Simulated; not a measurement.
# MnH2O2: one candidate structure, part 3 of 3

Where does MnH2O2 go from the start given, structure reported for this formula (P-3m1, No. 164)?

DFT PBE, scalar-relativistic, plane waves, PAW.

### Step 4. Relaxing cell and atoms

Contents of input.yaml:

```yaml
crystal:
  lattice:
    - [3.3623401123, 0.0, 0.0]
    - [-1.6811700562, 2.9118719534, 0.0]
    - [0.0, 0.0, 4.7998421278]
  atoms:
    - { symbol: Mn, position: [0.0, 0.0, 0.0], spin: 4.64 }
    - { symbol: H, position: [0.3333333333, 0.6666666667, 0.4245928495] }
    - { symbol: H, position: [0.6666666667, 0.3333333333, 0.5754071505] }
    - { symbol: O, position: [0.3333333333, 0.6666666667, 0.2218445107] }
    - { symbol: O, position: [0.6666666667, 0.3333333333, 0.7781554893] }
basis:
  ecutwfc: 420
kpoints:
  mp_grid: { grid: [12, 12, 8] }
hamiltonian:
  xc: pbe
scf:
  occupations: { method: gaussian, width: 0.02 }
output:
  forces: true
  stress: true
  eigenvalues: true
  populations: true
magnetization:
  spin_polarized: true
relax:
  adjacent_minimum: "off"
  f_tol: 0.01
  max_steps: 80
  cell: { stress_tol: 0.05 }
```

Run with:

```sh
> dft run input.yaml --threads 1 --pin off --max-ram 2560MiB --backend cpu --events-out ev --progress --plain --runs-dir out
```

Output:

```text
Warning: RAYON_NUM_THREADS=1 ignored (pool sized by the plan → 1); use --threads N
Engine: dft, x86_64-unknown-linux-gnu
Pseudopotentials: kind: paw
Pseudopotential: Mn, paw, valence charge 15, recommended cutoff 420 eV (normal), Mn.paw
Pseudopotential: H, paw, valence charge 1, recommended cutoff 420 eV (normal), H.paw
Pseudopotential: O, paw, valence charge 6, recommended cutoff 420 eV (normal), O.paw
Functional definition: PBE
  parameter kappa = 0.804
  parameter beta = 0.06672455060314922
  exchange = pbe_x(kappa = kappa, mu = beta*pi^2/3)
  correlation = pbe_c(beta = beta)
Crystal: 5 atoms, lattice volume = 46.994 Å³
Basis set: ecut = 420 eV, 917 PW (Γ), exchange–correlation on 48×48×72 points (8 copies of the dense FFT grid, shifted against one another)
Bands: 22, of which v1, the nominal top of the filled ones, is band 15 counted from 1 (14 counted from 0)
Symmetry: 12 space group operations
Space group: P-3m1 (ITA 164), of the structure as read, at distance tolerance 3.6e-5 Å
Magnetic group: BNS 164.85 (UNI 1315), of the structure as read, at distance tolerance 3.6e-5 Å
k-points: 131 of 1152
Non-local potential: Mn, projectors of the file, l = 0: 3, l = 1: 2, l = 2: 3, l = 3: 1
Non-local potential: H, projectors of the file, l = 0: 2, l = 1: 1
Non-local potential: O, projectors of the file, l = 0: 2, l = 1: 2, l = 2: 1
PAW form: soft (Blöchl's): semilocal exchange-correlation on the pseudo side does not see the compensation charge
PAW one-centre angular grid: Mn, 590 points (default); XC on 64 Gauss nodes
PAW one-centre angular grid: H, 110 points (default); XC on 64 Gauss nodes
PAW one-centre angular grid: O, 110 points (default); XC on 64 Gauss nodes
Initial density: superposition of atomic densities (chi_scale 0.1, normalization cell, long waves kept (reshape's long-wave potential 0.16 eV rms))
Starting moments: Σ|m| = 4.64 μB on 1 of 5 sites
Initial wavefunctions: pseudopotential atomic-orbital guess
Functional: x = pbe(κ = 0.804, μ = 0.2195149727645171), c = pbe(β = 0.06672455060314922)
SCF iter   1: F=—  HF=-5070.106499 eV  |F-HF|=—  |Δ(HF+E_count)|=         —  Δρ=1.22e-1 (↑1.22e-1 ↓7.47e-2)  dr2=1.79e1  dr2_m=5.01e-1  M=5.000 μB ∫|m|=5.000 μB  β_m=0.30  ethr=3.10e-3  ⟨swp⟩=5.0  Hψ=24316  notcnv=0
Mixer restart at iter 1: flushing history
preconditioner: auto → none  [insulator: Δε(μ)=0.094 eV  Ē_g=13.236 eV  σ=0.020 eV  W_gap=1.00  n_scr=8 (ndim 8)  ℏωp=24.8 eV  f_vac=0.003  D(μ)=0.00/eV (n_scr^D=0)  ε∞_Penn≈4.5]
SCF iter   2: F=—  HF=-5066.152054 eV  |F-HF|=—  |Δ(HF+E_count)|=    3.95e0  Δρ=3.41e-2 (↑3.41e-2 ↓2.53e-2)  dr2=1.11e0  dr2_m=9.91e-2  M=5.000 μB ∫|m|=5.000 μB  β_m=0.32  ethr=3.10e-3  ⟨swp⟩=3.3  Hψ=14765  notcnv=0  defer=674
SCF iter   3: F=—  HF=-5065.973055 eV  |F-HF|=—  |Δ(HF+E_count)|=   1.79e-1  Δρ=1.84e-2 (↑1.84e-2 ↓1.72e-2)  dr2=2.04e-1  dr2_m=2.93e-2  M=5.000 μB ∫|m|=5.000 μB  β_m=0.39  ethr=3.10e-3  ⟨swp⟩=2.5  Hψ=10842  notcnv=0  defer=662
SCF iter   4: F=—  HF=-5065.985853 eV  |F-HF|=—  |Δ(HF+E_count)|=         —  Δρ=8.11e-3 (↑7.64e-3 ↓8.11e-3)  dr2=3.97e-2  dr2_m=6.39e-3  M=5.000 μB ∫|m|=5.000 μB  β_m=0.39  ethr=7.04e-4  ⟨swp⟩=2.4  Hψ=8606  notcnv=0  defer=662
Mixer restart at iter 4: flushing history
SCF iter   5: F=—  HF=-5065.985874 eV  |F-HF|=—  |Δ(HF+E_count)|=   2.10e-5  Δρ=5.34e-3 (↑4.85e-3 ↓5.34e-3)  dr2=1.34e-2  dr2_m=2.49e-3  M=5.000 μB ∫|m|=5.000 μB  β_m=0.60  ethr=1.37e-4  ⟨swp⟩=2.6  Hψ=9167  notcnv=0  defer=662
SCF iter   6: F=—  HF=-5065.992537 eV  |F-HF|=—  |Δ(HF+E_count)|=   6.66e-3  Δρ=2.51e-3 (↑2.51e-3 ↓2.45e-3)  dr2=9.83e-3  dr2_m=5.35e-5  M=5.000 μB ∫|m|=5.000 μB  β_m=0.49  ethr=4.61e-5  ⟨swp⟩=2.6  Hψ=10386  notcnv=0  defer=662
SCF iter   7: F=—  HF=-5065.990134 eV  |F-HF|=—  |Δ(HF+E_count)|=   2.40e-3  Δρ=2.76e-4 (↑1.91e-4 ↓2.76e-4)  dr2=3.84e-5  dr2_m=1.22e-5  M=5.000 μB ∫|m|=5.000 μB  β_m=0.67  ethr=3.39e-5  ⟨swp⟩=2.0  Hψ=9176  notcnv=0  defer=662
SCF iter   8: F=—  HF=-5065.990197 eV  |F-HF|=—  |Δ(HF+E_count)|=   6.27e-5  Δρ=4.01e-4 (↑4.01e-4 ↓2.05e-4)  dr2=1.67e-4  dr2_m=6.83e-6  M=5.000 μB ∫|m|=5.000 μB  β_m=0.53  ethr=1.32e-7  ⟨swp⟩=2.6  Hψ=11965  notcnv=0  defer=662
SCF iter   9: F=—  HF=-5065.990139 eV  |F-HF|=—  |Δ(HF+E_count)|=   5.73e-5  Δρ=5.55e-5 (↑3.38e-5 ↓5.55e-5)  dr2=3.48e-6  dr2_m=1.63e-7  M=5.000 μB ∫|m|=5.000 μB  β_m=0.54  ethr=1.32e-7  ⟨swp⟩=2.0  Hψ=10208  notcnv=0  defer=662
SCF iter  10: F=—  HF=-5065.990122 eV  |F-HF|=—  |Δ(HF+E_count)|=   1.71e-5  Δρ=1.36e-5 (↑1.31e-5 ↓1.36e-5)  dr2=7.17e-8  dr2_m=4.58e-8  M=5.000 μB ∫|m|=5.000 μB  β_m=0.59  ethr=1.20e-8  ⟨swp⟩=2.0  Hψ=8024  notcnv=0  defer=662
SCF iter  11: F=-5065.990122 eV  HF=-5065.990122 eV  |F-HF|=8.24e-9  |Δ(HF+E_count)|=   1.72e-8  Δρ=6.33e-6 (↑6.33e-6 ↓5.42e-6)  dr2=3.77e-9  dr2_m=1.28e-8  M=5.000 μB ∫|m|=5.000 μB  ethr=2.47e-10  ⟨swp⟩=8.4  Hψ=30302  notcnv=0
SCF 1 converged in 11 iterations: F = -5065.990122 eV  dr2 = 3.77e-9
relax step   1: F+E_penalty+E_count = -5065.99012224 eV  Δ(F+E_penalty+E_count) = +0.000e0 eV  max|allowed force component| = 1.015e-2 eV/Å  Δτ_max = 0.0000 Å  P = +0.010 GPa  Ω = 46.994 Å³  (11 SCF iters, dr2 threshold 1.00e-7 eV, accepted)
Crystal: 5 atoms, lattice volume = 47.106 Å³
Initial density: handed on by an earlier stage of this run
Starting moments: Σ|m| = 4.64 μB on 1 of 5 sites; this step starts from the density that it was given
Initial wavefunctions: those handed on with the density
iter 1 solved again at ethr=5.97e-7 eV; its pass at ethr=3.10e-3 eV (dr2=1.73e-4 eV) is discarded
SCF iter   1: F=—  HF=-5065.989739 eV  |F-HF|=—  |Δ(HF+E_count)|=         —  Δρ=5.13e-4 (↑5.13e-4 ↓5.06e-4)  dr2=1.48e-4  dr2_m=4.39e-6  M=5.000 μB ∫|m|=5.000 μB  β_m=0.65  ethr=5.97e-7  ⟨swp⟩=2.1  Hψ=29446  notcnv=0
preconditioner: auto → none  [insulator: Δε(μ)=0.458 eV  Ē_g=13.433 eV  σ=0.020 eV  W_gap=1.00  n_scr=8 (ndim 8)  ℏωp=24.8 eV  f_vac=0.060  D(μ)=0.00/eV (n_scr^D=0)  ε∞_Penn≈4.4]
SCF iter   2: F=—  HF=-5065.989775 eV  |F-HF|=—  |Δ(HF+E_count)|=   3.61e-5  Δρ=2.83e-4 (↑2.83e-4 ↓2.00e-4)  dr2=4.35e-5  dr2_m=3.42e-6  M=5.000 μB ∫|m|=5.000 μB  β_m=0.46  ethr=5.12e-7  ⟨swp⟩=2.1  Hψ=9401  notcnv=0
SCF iter   3: F=—  HF=-5065.989770 eV  |F-HF|=—  |Δ(HF+E_count)|=   5.10e-6  Δρ=1.20e-4 (↑1.19e-4 ↓1.20e-4)  dr2=7.89e-6  dr2_m=3.41e-7  M=5.000 μB ∫|m|=5.000 μB  β_m=0.49  ethr=1.50e-7  ⟨swp⟩=2.1  Hψ=9815  notcnv=0
SCF iter   4: F=—  HF=-5065.989773 eV  |F-HF|=—  |Δ(HF+E_count)|=   3.25e-6  Δρ=5.25e-5 (↑5.25e-5 ↓5.20e-5)  dr2=1.43e-6  dr2_m=9.61e-8  M=5.000 μB ∫|m|=5.000 μB  β_m=0.48  ethr=2.72e-8  ⟨swp⟩=1.9  Hψ=7911  notcnv=0
SCF iter   5: F=—  HF=-5065.989774 eV  |F-HF|=—  |Δ(HF+E_count)|=   8.83e-7  Δρ=1.47e-5 (↑1.47e-5 ↓1.44e-5)  dr2=8.62e-8  dr2_m=1.56e-8  M=5.000 μB ∫|m|=5.000 μB  β_m=0.56  ethr=4.93e-9  ⟨swp⟩=2.0  Hψ=7489  notcnv=0
SCF iter   6: F=-5065.989774 eV  HF=-5065.989774 eV  |F-HF|=2.44e-9  |Δ(HF+E_count)|=   1.59e-7  Δρ=3.42e-6 (↑2.32e-6 ↓3.42e-6)  dr2=3.66e-9  dr2_m=2.41e-9  M=5.000 μB ∫|m|=5.000 μB  ethr=1.86e-10  ⟨swp⟩=2.7  Hψ=19273  notcnv=0
SCF 2 converged in 6 iterations: F = -5065.989774 eV  dr2 = 3.66e-9
relax step   2: F+E_penalty+E_count = -5065.98977428 eV  Δ(F+E_penalty+E_count) = +3.480e-4 eV  max|allowed force component| = 4.641e-3 eV/Å  Δτ_max = 0.0055 Å  P = -0.022 GPa  Ω = 47.106 Å³  energy of the carried Pulay correction = -4.718e-4 eV  (6 SCF iters, dr2 threshold 5.40e-8 eV, accepted)
Initial wavefunctions: pseudopotential atomic-orbital guess (no wavefunctions were taken with the density)
iter 1 solved again at ethr=4.37e-8 eV; its pass at ethr=3.10e-3 eV (dr2=1.27e-5 eV) is discarded
SCF iter   1: F=—  HF=-5065.990149 eV  |F-HF|=—  |Δ(HF+E_count)|=         —  Δρ=2.35e-5 (↑2.35e-5 ↓2.21e-5)  dr2=6.66e-8  dr2_m=3.16e-9  M=5.000 μB ∫|m|=5.000 μB  β_m=0.65  ethr=4.37e-8  ⟨swp⟩=3.2  Hψ=40363  notcnv=0
preconditioner: auto → none  [insulator: Δε(μ)=0.460 eV  Ē_g=13.430 eV  σ=0.020 eV  W_gap=1.00  n_scr=8 (ndim 8)  ℏωp=24.8 eV  f_vac=0.060  D(μ)=0.00/eV (n_scr^D=0)  ε∞_Penn≈4.4]
SCF iter   2: F=—  HF=-5065.990160 eV  |F-HF|=—  |Δ(HF+E_count)|=   1.02e-5  Δρ=8.06e-6 (↑8.06e-6 ↓7.86e-6)  dr2=1.08e-8  dr2_m=7.10e-10  M=5.000 μB ∫|m|=5.000 μB  β_m=0.61  ethr=2.30e-10  ⟨swp⟩=2.1  Hψ=8837  notcnv=0
SCF iter   3: F=—  HF=-5065.990161 eV  |F-HF|=—  |Δ(HF+E_count)|=   1.79e-6  Δρ=2.56e-6 (↑2.56e-6 ↓1.96e-6)  dr2=5.45e-9  dr2_m=8.43e-11  M=5.000 μB ∫|m|=5.000 μB  β_m=0.49  ethr=3.73e-11  ⟨swp⟩=2.0  Hψ=8515  notcnv=0
SCF iter   4: F=—  HF=-5065.990161 eV  |F-HF|=—  |Δ(HF+E_count)|=   4.02e-8  Δρ=5.44e-7 (↑3.99e-7 ↓5.44e-7)  dr2=6.70e-11  dr2_m=2.61e-11  M=5.000 μB ∫|m|=5.000 μB  β_m=0.59  ethr=1.88e-11  ⟨swp⟩=2.0  Hψ=8022  notcnv=0
SCF iter   5: F=-5065.990161 eV  HF=-5065.990161 eV  |F-HF|=4.46e-11  |Δ(HF+E_count)|=   4.11e-7  Δρ=1.21e-7 (↑1.20e-7 ↓1.21e-7)  dr2=9.06e-12  dr2_m=2.88e-12  M=5.000 μB ∫|m|=5.000 μB  ethr=1.00e-12  ⟨swp⟩=2.8  Hψ=21075  notcnv=0
SCF 3 converged in 5 iterations: F = -5065.990161 eV  dr2 = 9.06e-12
relax step   3: F+E_penalty+E_count = -5065.99016094 eV  Δ(F+E_penalty+E_count) = -3.867e-4 eV  max|allowed force component| = 4.931e-3 eV/Å  Δτ_max = 0.0000 Å  P = -0.009 GPa  Ω = 47.106 Å³  stress off target by 4.50e-2 GPa  SCF on the basis re-selected at this cell (its energy is not comparable with the rows above)  (5 SCF iters)
basis re-selected at this cell: Δ(F+E_penalty+E_count) = -3.867e-4 eV, ΔP = +0.013 GPa vs the last step (what re-selecting the basis moved, of the pressure what is left beyond the Pulay correction that the steps carried, after the strain that the cell walked since its last selection, with what the two solves' SCF thresholds leave and, on support functions, any second-order correction that the steps lacked; it is no measure of the basis error at this ecutwfc). This SCF's stress stands 4.50e-2 GPa from its target on what of the cell is left free (relax.cell.stress_tol is 5.00e-2 GPa) and its largest allowed force component is 4.93e-3 eV/Å (relax.f_tol is 1.00e-2 eV/Å): within both
SCF converged after 5 iterations
Magnetization: 5.0000 μB (17.0000 up, 12.0000 down)
Absolute magnetization: 5.0000 μB (∫|ρ↑−ρ↓|, with the PAW one-centre terms)
Spin contamination: 0.0045 ħ² per cell (⟨S²⟩ above its minimum at these occupations)
Per-site moments (μB) at R_I (Å): [(4.21819029609259, 0.9132704750499909), (0.004181954225849872, 0.401384888358435), (0.004181954225849852, 0.40138488835843494), (0.04364713086888625, 0.401384888358435), (0.04364713086888626, 0.40138488835843494)]
Free energy (F): -5065.990161 eV
Harris-Foulkes:  -5065.990161 eV  (|F-HF|=4.46e-11)
Internal energy: -5065.990161 eV  (E = F + TS)
E sigma→0 (E₀):  -5065.990161 eV
Fermi energy:    7.093121 eV
--- Per-component energies (eV) ---
  E_band       = -399.575460
  E_kinetic    = 676.087831
  E_local      = -3571.423623  (includes V_loc(G=0)·N_el)
  E_nonlocal   = 355.390488
  E_hartree    = 1438.389182
  E_xc         = -274.870822
  E_vxc        = -351.080686  (∫ρ·V_xc dr)
  E_paw        = -1626.660858  (= ΣΔE_a)
  E_vpaw       = -385.330397  (= ΣTr[D̂ρ^β])
  E_aug_tail   = 0.002506  (compensation charges beyond the density's cutoff)
  E_ewald      = -2062.904864
  E_smearing   = -0.000000  (= −TS)
  E_closure    = 0.000000  (closes the sum)
  Σ components = -5065.990161   (vs F -5065.990161, Δ=0.00e0)
--- Forces (eV/Å), atoms counted from 1 ---
  atom   1  Mn    -0.00000000    -0.00000000     0.00000000
  atom   2  H     -0.00000000     0.00000000    -0.00493137
  atom   3  H      0.00000000    -0.00000000     0.00493137
  atom   4  O     -0.00000000     0.00000000     0.00372690
  atom   5  O      0.00000000    -0.00000000    -0.00372690
  max |Σ_I F_I| component: 1.19e-18 eV/Å
--- Stress (GPa, compression-positive) ---
        0.008981       0.000000      -0.000000
        0.000000       0.008981      -0.000000
       -0.000000      -0.000000      -0.045021
  P = ⅓ Tr σ = -0.0090 GPa (-0.090 kbar)
--- Band table (eV; the first three rows and the last of 262) ---
  k-point 0 ↑: bands = ["-74.2713", "-43.0776", "-43.0074", "-43.0074", "-14.0695", "-13.1343", "-2.6977", "0.4004", "1.5855", "1.5855", "3.5743", "3.5743", "4.6517", "4.6517", "4.7329", "6.7543", "6.7543", "7.3229", "11.4994", "14.9802", "19.2586", "19.2586"]
  k-point 1 ↑: bands = ["-74.2713", "-43.0776", "-43.0074", "-43.0074", "-14.0377", "-13.1745", "-2.6125", "0.2533", "1.5948", "1.5948", "3.5541", "3.5541", "4.6499", "4.6499", "4.7277", "6.7705", "6.7705", "7.5302", "11.5066", "14.8326", "19.0018", "19.2444"]
  k-point 2 ↑: bands = ["-74.2713", "-43.0776", "-43.0074", "-43.0074", "-13.9457", "-13.2865", "-2.3730", "-0.1248", "1.6177", "1.6177", "3.5053", "3.5053", "4.6454", "4.6454", "4.7153", "6.8091", "6.8091", "8.0828", "11.4062", "14.6300", "18.0739", "19.2206"]
  k-point 130 ↓: bands = ["-69.2781", "-38.1936", "-38.1266", "-38.1266", "-13.2030", "-13.2030", "-1.0826", "-1.0826", "1.9691", "2.4005", "2.4005", "2.5616", "9.1096", "9.2701", "9.2701", "10.2565", "10.2565", "13.2814", "13.2814", "13.7640", "16.2215", "17.1522"]
--- Relaxed structure (2 steps of the walk, 2 accepted, 1 SCFs on fresh bases) ---
  F+E_penalty+E_count = -5065.99016094 eV   max|allowed force component| = 4.931e-3 eV/Å   (the final SCF, on the basis selected at the relaxed cell)
  cell:  # Å, volume = 47.1057 Å³
    - [3.360550342587136, 2.8852159279564857e-11, 1.814065815972586e-19]
    - [-1.6802751713185549, 2.910321967362532, 1.814065815918691e-19]
    - [2.5896337774242163e-19, 4.48537727549532e-19, 4.816392286601487]
  atoms:
    - { symbol: Mn, position: [2.176730722548452e-34, 6.118006653484223e-35, 2.3182538441796384e-69] }
    - { symbol: H, position: [0.3333333333333334, 0.6666666666666665, 0.42345051315694976] }
    - { symbol: H, position: [0.6666666666666667, 0.3333333333333333, 0.5765494868430504] }
    - { symbol: O, position: [0.3333333333333334, 0.6666666666666665, 0.22142081605041944] }
    - { symbol: O, position: [0.6666666666666667, 0.3333333333333333, 0.7785791839495807] }
--- Löwdin populations: 5 sites ---
  site symbol       q [e]    m [muB]
     0     Mn     13.7184     4.6935
     1      H      0.6411     0.0098
     2      H      0.6411     0.0098
     3      O      6.9002     0.1306
     4      O      6.9002     0.1306
  spilling = 0.006865 (of n_electrons = 29.000000)
```

Wall time 24 s (1 thread of Intel Xeon 6975P-C (Granite Rapids), shared host); peak memory 0.53 GiB.

The steps of the relaxation:

```csv
step,energy from step 1 (eV/cell),largest force component (eV/Å),pressure (GPa),volume (Å³)
1,0.0000,0.0101,0.01,46.99
2,0.0003,0.0046,-0.02,47.11
3,0.0000,0.0049,-0.01,47.11
```

Step 1 is the start. Step 3 repeats the geometry before it on a plane-wave basis chosen anew for that cell, so its energy need not be comparable with the rows above.

|  | before | after | change |
| --- | --- | --- | --- |
| a (Å) | 3.362 | 3.361 | -0.1 % |
| b (Å) | 3.362 | 3.361 | -0.1 % |
| c (Å) | 4.800 | 4.816 | +0.3 % |
| volume (Å³/atom) | 9.40 | 9.42 | +0.2 % |
| shortest distance (Å) | 0.973 | 0.973 | 0.0 % |
| space group (0.01 Å) | P-3m1 | P-3m1 | same |

Forces and stress were held to the start's 12 operations: a distortion of lower symmetry was not tested.

By site:

```
atom  moment in the atom's sphere (μB)  Löwdin electrons
 Mn1                              4.22             13.72
  H2                              0.00              0.64
  H3                              0.00              0.64
  O4                              0.04              6.90
  O5                              0.04              6.90
```

The Löwdin counts miss 0.20 of the 29 electrons, which the atomic orbitals do not span, so they are no charges.

### Step 5. Results

The summary covers parts 1 to 3. Changes of volume or cell count from the first structure of part 1.

Formation energies count from the elements, computed with the same settings in runs not shown here.

| quantity | value |
| --- | --- |
| cell | a = 3.361 Å, b = 3.361 Å, c = 4.816 Å, α = 90.00°, β = 90.00°, γ = 120.00° |
| space group | P-3m1 (No. 164) |
| volume | 9.42 Å³/atom |
| gap on the mesh | 0.46 eV |
| formation energy from the elements | -1.090 eV/atom |
| largest moment | 4.22 μB |

What this shows: The space group stayed P-3m1, and from the first guess the volume went from 8.20 to 9.42 Å³/atom. With -1.09 eV/atom it lies under the elements, which doesn't yet make it stable against other compounds of them.

These are semilocal Kohn-Sham gaps, which aren't the measured quantity. Such gaps usually fall short of the measured ones.
